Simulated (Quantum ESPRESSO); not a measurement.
# MnPt2 in Quantum ESPRESSO: the effect of target pressure

MnPt2:

```
Pt Mn
1.0
     2.85840    0.00000    0.00000
    -1.42920    2.47545    0.00000
     0.00000    0.00000    6.53250
Pt Mn
2 1
Direct
  0.66667 0.33333 0.31621
  0.33333 0.66667 0.68379
  0.00000 0.00000 0.00000
```

The cell comes from a database or a generator and needn't be the stable form of this composition.

Alike in all runs:

```yaml
Program: Quantum ESPRESSO 7.5
Task: relaxation of cell and atoms
Functional: PBEsol
Potentials_or_basis: GBRV 1.5 PBEsol
Cutoff: 707 eV
Density_cutoff: 5633 eV
k_mesh: 6 × 6 × 2
Occupations: fermi-dirac, width 0.05 eV
Spin: collinear spin, ferromagnetic start
Starting_moments: "[0.0, 0.0, 4.0] μB"
```

Each run relaxes the cell or the atoms first.

```tsv
target pressure	relaxed volume (Å³/atom)	moment (μB)
0 GPa	14.58	4.40
2 GPa	14.37	4.17
5 GPa	14.11	3.91
10 GPa	13.76	3.61
20 GPa	?	?
30 GPa	12.78	2.82
```

Problem. What does the run with target pressure 20 GPa give?

Solution. Relaxed volume 13.12 Å³/atom; moment 2.86 μB.

Worked out: In Murnaghan's law V^(-B') rises as a straight line in P. The other rows fit best with B' = 6.9, V0 = 14.57 Å³/atom and B0 = 140 GPa, which gives 13.20 Å³/atom at 20 GPa, against the run's 13.12. A parabola through the other rows of the moment, of slope -0.0381 μB per GPa there, gives 3.07 μB, against the run's 2.86.

Caveats: all runs use coarse meshes; the volume moved by over 15 % at a fixed basis, so the end points are rough (some runs).

Timing: 6 timed runs behind this (PBEsol cell relaxation; inputs of 3 atoms) took 3.1 to 3.5 min of wall time each (median 3.1 min), on 2 MPI ranks of Arm Neoverse V2. Launch command: `OMP_NUM_THREADS=1 mpirun -n 2 pw.x -nk 2 -in pw.in > pw.out`. The hosts were shared with other jobs, which can slow a run.
